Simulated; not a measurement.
# FeSi (P2_13): relaxations under a series of pressures

How does FeSi (P2_13) give way under pressure? Aim: relaxations under a series of pressures, for FeSi (P2_13), run from a script.

The COD entry's cell or inner coordinates are ideal or old and differ from later refinements, so a difference from it is no clean test against experiment.

Computed with the Python package of the program. Level of theory: DFT PBE, plane waves, PAW.

### 1 The system

It takes space group P2_13 (No. 198, cubic). The conventional cell has a = 4.551 Å, b = 4.551 Å, c = 4.551 Å, α = 90.00°, β = 90.00°, γ = 90.00°. Fe (site symmetry 3) has 7 Si at 2.32 to 2.55 Å as nearest neighbours. Around Si (site symmetry 3) lie 7 Fe at 2.32 to 2.55 Å.

The script holds or builds the structure itself.

### 2 Script

Contents of compress.py:

```python
'''Volume and enthalpy of FeSi against pressure.'''

import dft as az
from ase import Atoms
import numpy as np
import pandas as pd

def edges_and_angles(cell):
    cell = np.asarray(cell)
    a, b, c = np.linalg.norm(cell, axis=1)
    cosines = cell[1] @ cell[2] / (b * c), cell[0] @ cell[2] / (a * c), cell[0] @ cell[1] / (a * b)
    return (a, b, c, *np.degrees(np.arccos(cosines)))

atoms = Atoms(
    ['Fe', 'Fe', 'Fe', 'Fe', 'Si', 'Si', 'Si', 'Si'],
    scaled_positions=[
        (0.13652, 0.13652, 0.13652),
        (0.36348, 0.86348, 0.63652),
        (0.63652, 0.36348, 0.86348),
        (0.86348, 0.63652, 0.36348),
        (0.8424, 0.8424, 0.8424),
        (0.6576, 0.1576, 0.3424),
        (0.3424, 0.6576, 0.1576),
        (0.1576, 0.3424, 0.6576),
    ],
    cell=[
        (4.5507, 0.0, 0.0),
        (0.0, 4.5507, 0.0),
        (0.0, 0.0, 4.5507),
    ],
    pbc=True,
)
atoms.set_initial_magnetic_moments([3.5, 3.5, 3.5, 3.5, 0.0, 0.0, 0.0, 0.0])
xtal = az.Crystal.from_ase(atoms)

base = xtal.calculation()
base = base.spin('collinear')
base = base.pseudopotentials('paw')
base = base.kpoints(spacing=0.27)
base = base.occupations('Fermi-Dirac', width=0.1)
base = base.functional(az.Functional.PBE)

# H = F + PV, with 1 GPa A^3 = 1/160.21766 eV
rows = []
for pressure in [-2, 0, 2, 5, 10]:
    done = base.relax(cell=True, pressure=pressure, force_tolerance=0.05).run(threads=1)
    cell = done.lattice.cell_ang
    n_atoms = len(done.lattice.sites)
    volume = abs(np.linalg.det(cell)) / n_atoms
    enthalpy = done.report['free_energy_ev'] / n_atoms + pressure * volume / 160.21766
    rows.append((pressure, volume, enthalpy, *edges_and_angles(cell)))
    print(f'{pressure} GPa done: {volume:.4f} A^3/atom')

table = pd.DataFrame(rows, columns=['P_GPa', 'V_A3_atom', 'H_eV_atom', 'a', 'b', 'c', 'alpha', 'beta', 'gamma'])
print(table.round(4).to_string(index=False))
p, v = np.array([row[0] for row in rows], float), np.array([row[1] for row in rows])
print('mean bulk modulus between rows (GPa):', np.round(-np.diff(p) / np.diff(np.log(v)), 1))
```

### 3 What the engine is handed

The package turns the script's settings into the engine's input (first run):

```yaml
crystal:
  lattice:
    - [4.5507, 0.0, 0.0]
    - [0.0, 4.5507, 0.0]
    - [0.0, 0.0, 4.5507]
  atoms:
    - { symbol: Fe, position: [0.13652, 0.13652, 0.13652], spin: 3.5 }
    - { symbol: Fe, position: [0.36348, 0.86348, 0.63652], spin: 3.5 }
    - { symbol: Fe, position: [0.63652, 0.36348, 0.86348], spin: 3.5 }
    - { symbol: Fe, position: [0.86348, 0.63652, 0.36348], spin: 3.5 }
    - { symbol: Si, position: [0.8424, 0.8424, 0.8424], spin: 0.0 }
    - { symbol: Si, position: [0.6576, 0.1576, 0.3424], spin: 0.0 }
    - { symbol: Si, position: [0.3424, 0.6576, 0.1576], spin: 0.0 }
    - { symbol: Si, position: [0.1576, 0.3424, 0.6576], spin: 0.0 }
kpoints:
  mp_grid:
    kspacing: 0.27
hamiltonian:
  xc: pbe
  pseudopotentials:
    kind: paw
magnetization:
  spin_polarized: true
scf:
  occupations:
    method: fermi_dirac
    width: 0.1
relax:
  f_tol: 0.05
  cell:
    p_target: -2.0
```

### 4 Launch

On the command line:

```bash
$ python compress.py
```

Output:

```text
DeckWarning: basis.ecutwfc = 420 eV, auto-derived from the records' recommended cutoffs: set by Fe (normal level)
RunWarning: the starting moments were not kept: the SCF closed with an absolute magnetisation of 4.6e-4 μB, where they sum to 14 μB in size (4 sites). That is at most 0.1 of that sum. Measured as dr2_m measures the in/out step, that magnetisation stands [...]
-2 GPa done: 11.1100 A^3/atom
0 GPa done: 11.0054 A^3/atom
2 GPa done: 10.9091 A^3/atom
5 GPa done: 10.7695 A^3/atom
10 GPa done: 10.5585 A^3/atom
 P_GPa  V_A3_atom  H_eV_atom      a      b      c  alpha  beta  gamma
    -2    11.1100 -2558.8067 4.4627 4.4627 4.4627   90.0  90.0   90.0
     0    11.0054 -2558.6686 4.4487 4.4487 4.4487   90.0  90.0   90.0
     2    10.9091 -2558.5318 4.4357 4.4357 4.4357   90.0  90.0   90.0
     5    10.7695 -2558.3289 4.4167 4.4167 4.4167   90.0  90.0   90.0
    10    10.5585 -2557.9961 4.3876 4.3876 4.3876   90.0  90.0   90.0
mean bulk modulus between rows (GPa): [211.4 227.7 232.9 252.7]
```

(Warnings from the package without file and line, shortened, repeats left out.)

Run time: 21 min. Hardware: 1 thread of Arm Neoverse V2, shared host; peak memory 0.64 GiB.

### 5 Run by run

From the records of these 5 runs:

| run | pressure asked (GPa) | energy from run 2 (meV/atom) | final volume (Å³/atom) | pressure (GPa) | SCF cycles in all | CPU time (s) |
| --- | --- | --- | --- | --- | --- | --- |
| 1 | -2 | 0.64 | 11.11 | -1.99 | 98 | 290 |
| 2 | 0 | 0.00 | 11.01 | 0.03 | 84 | 250 |
| 3 | 2 | 0.60 | 10.91 | 1.98 | 83 | 250 |
| 4 | 5 | 3.64 | 10.77 | 5.02 | 72 | 220 |
| 5 | 10 | 13.48 | 10.56 | 10.02 | 71 | 220 |

Energies are free energies F = E - TS of the smeared occupations. 

### 6 How the relaxation of run 1 went

The steps of the relaxation:

| step | energy from step 1 (eV/cell) | largest force component (eV/Å) | pressure (GPa) | volume (Å³) |
| --- | --- | --- | --- | --- |
| 1 | 0.0000 | 0.0425 | -11.16 | 94.24 |
| 2 | -0.1832 | 0.1222 | -7.85 | 91.30 |
| 3 | -0.1996 | 0.2172 | 7.70 | 85.48 |
| 4 | -0.2655 | 0.0166 | -2.44 | 89.04 |
| 5 | -0.2682 | 0.0029 | -1.94 | 88.86 |
| 6 | -0.2679 | 0.0014 | -1.98 | 88.88 |
| 7 | -0.2663 | 0.0014 | -1.99 | 88.88 |

Step 1 is the start. Step 7 repeats the geometry before it on a plane-wave basis chosen anew for that cell, so its energy need not be comparable with the rows above. Step 3 was tried and not accepted.

«Before» is this run's own start.

|  | before | after | change |
| --- | --- | --- | --- |
| a (Å) | 4.551 | 4.463 | -1.9 % |
| b (Å) | 4.551 | 4.463 | -1.9 % |
| c (Å) | 4.551 | 4.463 | -1.9 % |
| volume (Å³/atom) | 11.78 | 11.11 | -5.7 % |
| shortest distance (Å) | 2.318 | 2.281 | -1.6 % |
| space group (0.01 Å) | P2_13 | P2_13 | same |

The run keeps the 12 symmetry operations of the start, so it could not have lowered the symmetry.

Under a set pressure the enthalpy E + pV is minimised, so E itself may rise.

### 7 The relaxation of run 5, step by step

Relaxation path:

```
step  energy from step 1 (eV/cell)  largest force component (eV/Å)  pressure (GPa)  volume (Å³)
   1                        0.0000                          0.0425          -11.16        94.24
   2                       -0.2606                          0.1237            0.91        87.50
   3                       -0.0579                          0.0710           14.73        83.06
   4                       -0.1715                          0.0085            9.73        84.55
   5                       -0.1667                          0.0024           10.02        84.47
   6                       -0.1636                          0.0024           10.02        84.47
```

Step 1 is the start. Step 6 repeats the geometry before it on a plane-wave basis chosen anew for that cell, so its energy need not be comparable with the rows above.

«Before» is this run's own start.

|  | before | after | change |
| --- | --- | --- | --- |
| a (Å) | 4.551 | 4.388 | -3.6 % |
| b (Å) | 4.551 | 4.388 | -3.6 % |
| c (Å) | 4.551 | 4.388 | -3.6 % |
| volume (Å³/atom) | 11.78 | 10.56 | -10.4 % |
| shortest distance (Å) | 2.318 | 2.251 | -2.9 % |
| space group (0.01 Å) | P2_13 | P2_13 | same |

The run keeps the 12 symmetry operations of the start, so it could not have lowered the symmetry.

Under a set pressure the enthalpy E + pV is minimised, so E itself may rise.

### 8 What came out

| quantity | value |
| --- | --- |
| bulk modulus between neighbouring pressures | 211.4 to 252.7 GPa |
| runs compared | 5 |
| range of energy | 13.48 meV/atom |

**Reading.** The crystal stiffens as it is compressed. The volume falls from 11.11 Å³ an atom at -2 GPa to 10.56 at 10 GPa, by 5.0 %. Between -2 and 0 GPa, -V dP/dV is about 211 GPa, a mean over that step. In run 1, the volume shrank by 5.7 % over 4 moves under the -2 GPa asked, and the space group stayed P2_13. In run 5, the volume shrank by 10.4 % over 4 moves under the 10 GPa asked, and the space group stayed P2_13. Reading the output:
- The SCF didn't keep the moments it started from (some shrank, vanished or turned); what is printed is the state reached.
- At a fixed pressure a relaxation lowers the enthalpy F + PV, while F alone can rise.
- Of the deposited cell: the entry's cell lengths or inner coordinates differ somewhat from later room-temperature determinations.
- Symmetry holds the cell in this phase, so another phase that may be stable under pressure is not reached. The starting moments were not kept in at least one run, so it stands on a weaker or other magnetic state than the one typed.
